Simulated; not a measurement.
# Migration of Hf in TiSi2, part 3 of 3

How high is the barrier in TiSi2 when Hf trades places with a neighbouring Ti vacancy? Supercell of 24 sites; relaxed ends, then a climbing-image band.

DFT PBE, scalar-relativistic, plane waves, PAW. The steps go on from the part before.

## 9. The band, image by image

Images 0 and 6 are the ends. Energies count from image 0; the path length is the program's own measure over all atoms.

| image | path (Å) | energy (eV) | Hf1 x y z (Å) | band force (eV/Å) |
| --- | --- | --- | --- | --- |
| 0 | 0.000 | 0.0000 | 1.76 -5.38 9.88 | - |
| 1 | 0.726 | 1.3896 | 1.78 -5.72 9.66 | 0.013 |
| 2 | 1.452 | 3.9099 | 1.79 -6.22 9.34 | 0.017 |
| 3* | 2.178 | 4.8900 | 1.77 -6.78 8.95 | 0.006 |
| 4 | 2.903 | 3.9099 | 1.75 -7.34 8.56 | 0.017 |
| 5 | 3.629 | 1.3896 | 1.76 -7.85 8.23 | 0.013 |
| 6 | 4.355 | 0.0000 | 1.79 -8.18 8.01 | - |

The star marks the climbing image.

image, energy (eV) and a bar:
```
        0      0.000 
        1      1.390 #########
        2      3.910 ########################
        3      4.890 ##############################
        4      3.910 ########################
        5      1.390 #########
        6      0.000
```

How the highest energy settled:

| iteration | highest image above image 0 (eV) | largest band force (eV/Å) |
| --- | --- | --- |
| 1 | 10.7703 | 6.594 |
| 2 | 6.4213 | 2.165 |
| 3 | 5.4306 | 0.685 |
| 4 | 5.0742 | 0.370 |
| 5 | 4.9719 | 0.461 |
| 6 | 4.9157 | 0.127 |
| 7 | 4.9034 | 0.096 |
| 8 | 4.8934 | 0.061 |
| 9 | 4.8908 | 0.027 |
| 10 | 4.8902 | 0.073 |
| 11 | 4.8900 | 0.017 |

Positions of all images (Å):

```xyz
23
Lattice="0.000 0.000 7.158 1.774 -6.780 3.579 7.095 0.000 3.579" Properties=species:S:1:pos:R:3 pbc="T T T" image=0 dE=0.0000
Hf    1.762   -5.381    9.881
Ti    1.765   -5.371    6.230
Ti    5.351   -5.346    6.280
Ti    5.306   -5.342    9.830
Ti    3.558   -1.368    4.479
Ti    3.541   -1.359    8.045
Ti    7.096   -1.377    4.465
Si    1.676   -0.891    2.760
Si    1.706   -0.861    6.193
Si    5.435   -0.914    6.348
Si    5.398   -0.881    9.765
Si    3.612   -6.065    4.512
Si    3.557   -6.017    8.018
Si    7.040   -6.104    8.093
Si    7.082   -6.023   11.593
Si    3.558   -3.382    6.264
Si    3.564   -3.335    9.839
Si    7.078   -3.305    9.814
Si    7.071   -3.263    6.291
Si    1.770   -3.365    8.025
Si    1.757   -3.283    4.500
Si    5.327   -3.402    4.471
Si    5.324   -3.331    8.052
23
Lattice="0.000 0.000 7.158 1.774 -6.780 3.579 7.095 0.000 3.579" Properties=species:S:1:pos:R:3 pbc="T T T" image=1 dE=1.3896
Hf    1.784   -5.715    9.664
Ti    1.787   -5.379    6.202
Ti    5.400   -5.391    6.196
Ti    5.280   -5.370    9.788
Ti    3.518   -1.386    4.515
Ti    3.537   -1.409    8.074
Ti    7.087   -1.418    4.509
Si    1.682   -0.778    2.782
Si    1.742   -1.104    6.251
Si    5.429   -0.792    6.409
Si    5.279   -0.999    9.834
Si    3.573   -6.097    4.423
Si    3.677   -5.806    7.920
Si    7.082   -6.118    8.033
Si    7.022   -5.712   11.483
Si    3.571   -3.403    6.274
Si    3.525   -3.409    9.864
Si    7.078   -3.338    9.823
Si    7.100   -3.311    6.306
Si    1.783   -3.412    8.075
Si    1.752   -3.379    4.477
Si    5.303   -3.380    4.485
Si    5.342   -3.327    8.062
23
Lattice="0.000 0.000 7.158 1.774 -6.780 3.579 7.095 0.000 3.579" Properties=species:S:1:pos:R:3 pbc="T T T" image=2 dE=3.9099
Hf    1.795   -6.221    9.337
Ti    1.794   -5.367    6.190
Ti    5.438   -5.422    6.152
Ti    5.255   -5.387    9.776
Ti    3.467   -1.360    4.553
Ti    3.565   -1.410    8.092
Ti    7.084   -1.440    4.545
Si    1.671   -0.729    2.795
Si    1.795   -1.266    6.363
Si    5.447   -0.755    6.436
Si    5.193   -1.119    9.948
Si    3.499   -6.075    4.358
Si    3.740   -5.666    7.844
Si    7.144   -6.098    7.982
Si    6.996   -5.547   11.417
Si    3.573   -3.402    6.269
Si    3.517   -3.418    9.870
Si    7.070   -3.339    9.804
Si    7.100   -3.318    6.309
Si    1.792   -3.444    8.106
Si    1.751   -3.402    4.472
Si    5.299   -3.373    4.486
Si    5.349   -3.339    8.049
23
Lattice="0.000 0.000 7.158 1.774 -6.780 3.579 7.095 0.000 3.579" Properties=species:S:1:pos:R:3 pbc="T T T" image=3 dE=4.8900
Hf    1.774   -6.780    8.948
Ti    1.787   -5.338    6.187
Ti    5.441   -5.449    6.145
Ti    5.255   -5.384    9.784
Ti    3.428   -1.332    4.593
Ti    3.614   -1.396    8.112
Ti    7.082   -1.442    4.550
Si    1.659   -0.708    2.802
Si    1.855   -1.314    6.457
Si    5.455   -0.732    6.445
Si    5.128   -1.170   10.040
Si    3.414   -6.049    4.293
Si    3.741   -5.611    7.856
Si    7.210   -6.072    7.936
Si    7.014   -5.466   11.439
Si    3.570   -3.401    6.260
Si    3.516   -3.421    9.870
Si    7.071   -3.325    9.778
Si    7.104   -3.336    6.300
Si    1.798   -3.455    8.118
Si    1.765   -3.444    4.438
Si    5.299   -3.379    4.478
Si    5.353   -3.360    8.026
23
Lattice="0.000 0.000 7.158 1.774 -6.780 3.579 7.095 0.000 3.579" Properties=species:S:1:pos:R:3 pbc="T T T" image=4 dE=3.9099
Hf    1.753   -7.339    8.559
Ti    1.785   -5.340    6.193
Ti    5.402   -5.420    6.185
Ti    5.304   -5.370    9.804
Ti    3.431   -1.358    4.585
Ti    3.614   -1.394    8.120
Ti    7.075   -1.413    4.548
Si    1.725   -0.683    2.755
Si    1.873   -1.234    6.479
Si    5.370   -0.705    6.379
Si    5.129   -1.114   10.053
Si    3.422   -6.026    4.301
Si    3.676   -5.662    7.948
Si    7.198   -6.051    7.942
Si    7.074   -5.514   11.534
Si    3.570   -3.407    6.252
Si    3.520   -3.441    9.847
Si    7.077   -3.337    9.790
Si    7.118   -3.379    6.266
Si    1.799   -3.441    8.093
Si    1.769   -3.462    4.429
Si    5.296   -3.379    4.469
Si    5.352   -3.362    8.026
23
Lattice="0.000 0.000 7.158 1.774 -6.780 3.579 7.095 0.000 3.579" Properties=species:S:1:pos:R:3 pbc="T T T" image=5 dE=1.3896
Hf    1.763   -7.846    8.232
Ti    1.782   -5.362    6.228
Ti    5.351   -5.395    6.222
Ti    5.332   -5.371    9.822
Ti    3.469   -1.390    4.541
Ti    3.589   -1.410    8.108
Ti    7.082   -1.401    4.535
Si    1.787   -0.663    2.705
Si    1.847   -1.069    6.413
Si    5.296   -0.683    6.315
Si    5.192   -0.974    9.976
Si    3.440   -5.988    4.329
Si    3.590   -5.781    8.062
Si    7.187   -6.003    7.955
Si    7.127   -5.676   11.645
Si    3.566   -3.401    6.253
Si    3.527   -3.453    9.834
Si    7.086   -3.368    9.821
Si    7.117   -3.401    6.260
Si    1.791   -3.443    8.073
Si    1.769   -3.470    4.432
Si    5.298   -3.378    4.463
Si    5.344   -3.372    8.032
23
Lattice="0.000 0.000 7.158 1.774 -6.780 3.579 7.095 0.000 3.579" Properties=species:S:1:pos:R:3 pbc="T T T" image=6 dE=0.0000
Hf    1.785   -8.180    8.015
Ti    1.773   -5.403    6.273
Ti    5.311   -5.413    6.259
Ti    5.328   -5.421    9.851
Ti    3.518   -1.434    4.457
Ti    3.563   -1.438    8.066
Ti    7.104   -1.410    4.508
Si    1.829   -0.676    2.645
Si    1.787   -0.758    6.303
Si    5.258   -0.716    6.225
Si    5.312   -0.763    9.878
Si    3.434   -5.867    4.390
Si    3.472   -5.899    8.131
Si    7.193   -5.890    7.978
Si    7.163   -5.919   11.704
Si    3.542   -3.378    6.266
Si    3.545   -3.449    9.844
Si    7.100   -3.416    9.871
Si    7.112   -3.497    6.238
Si    1.791   -3.476    8.082
Si    1.798   -3.518    4.447
Si    5.311   -3.398    4.474
Si    5.305   -3.445    8.057
```

## 10. What came out

What follows sums up all 3 parts.

```
                                                                                      quantity                                                                                                                                                                                           value
                                                                              barrier forwards                                                                                                                                                                                        4.890 eV
                                                                             barrier backwards                                                                                                                                                                                        4.890 eV
                                                                  second end relative to first                                                                                                                                                                                        0.000 eV
                                                                                 highest image                                                                                                                                                                           3 of 0 to 6, climbing
                                                                               band iterations                                                                                                                                                                                              11
                                                     neighbours of Hf at the start; at the top  1 Si at 2.65 Å, 3 Si at 2.66 Å, 1 Si at 2.73 Å, 1 Si at 2.74 Å, 1 Si at 2.75 Å, 1 Si at 2.77 Å, 2 Si at 2.84 Å; 2 Si at 2.52 Å, 2 Si at 2.54 Å, 2 Si at 3.08 Å, 2 Ti at 3.11 Å, 2 Si at 3.14 Å
step 4, run with symmetry.detect false, occupations.width 0.15, chi_scale 0.0 (against step 2)                                                                                                                                                                                    0.0 meV/atom
```

In words: The top lies 4.89 eV above the first end, or 189 kT at room temperature, which at an assumed attempt frequency of 10^13 s⁻¹ means a rate near 10^-69 s⁻¹. The two ends lie within 1 meV of each other. The input switches the test of curvatures off, so the top was not shown to be a first-order saddle. The runs treat Hf without spin-orbit coupling.

Time and hardware: 5 timed runs behind this (inputs of 6 to 23 atoms) needed 98 s to 76 min of wall time each (median 7.1 min), on 1 to 4 threads of Arm Neoverse V1 or Intel Xeon at 2.5 GHz (Skylake/Cascade Lake). Among them: PBE cell relaxation (6 atoms), 2.4 min on one thread; PBE relaxation (2 runs, 23 atoms), 7.1 to 7.2 min each on 4 threads; PBE path search (23 atoms), 76 min on 4 threads. Launch command of the longest: `dft run input.yaml --threads 4 --pin off --max-ram 10240MiB --backend cpu --events-out ev --progress --plain --runs-dir out`. Each time covers all that its run computed. The hosts were shared with other jobs. The program was a development build.
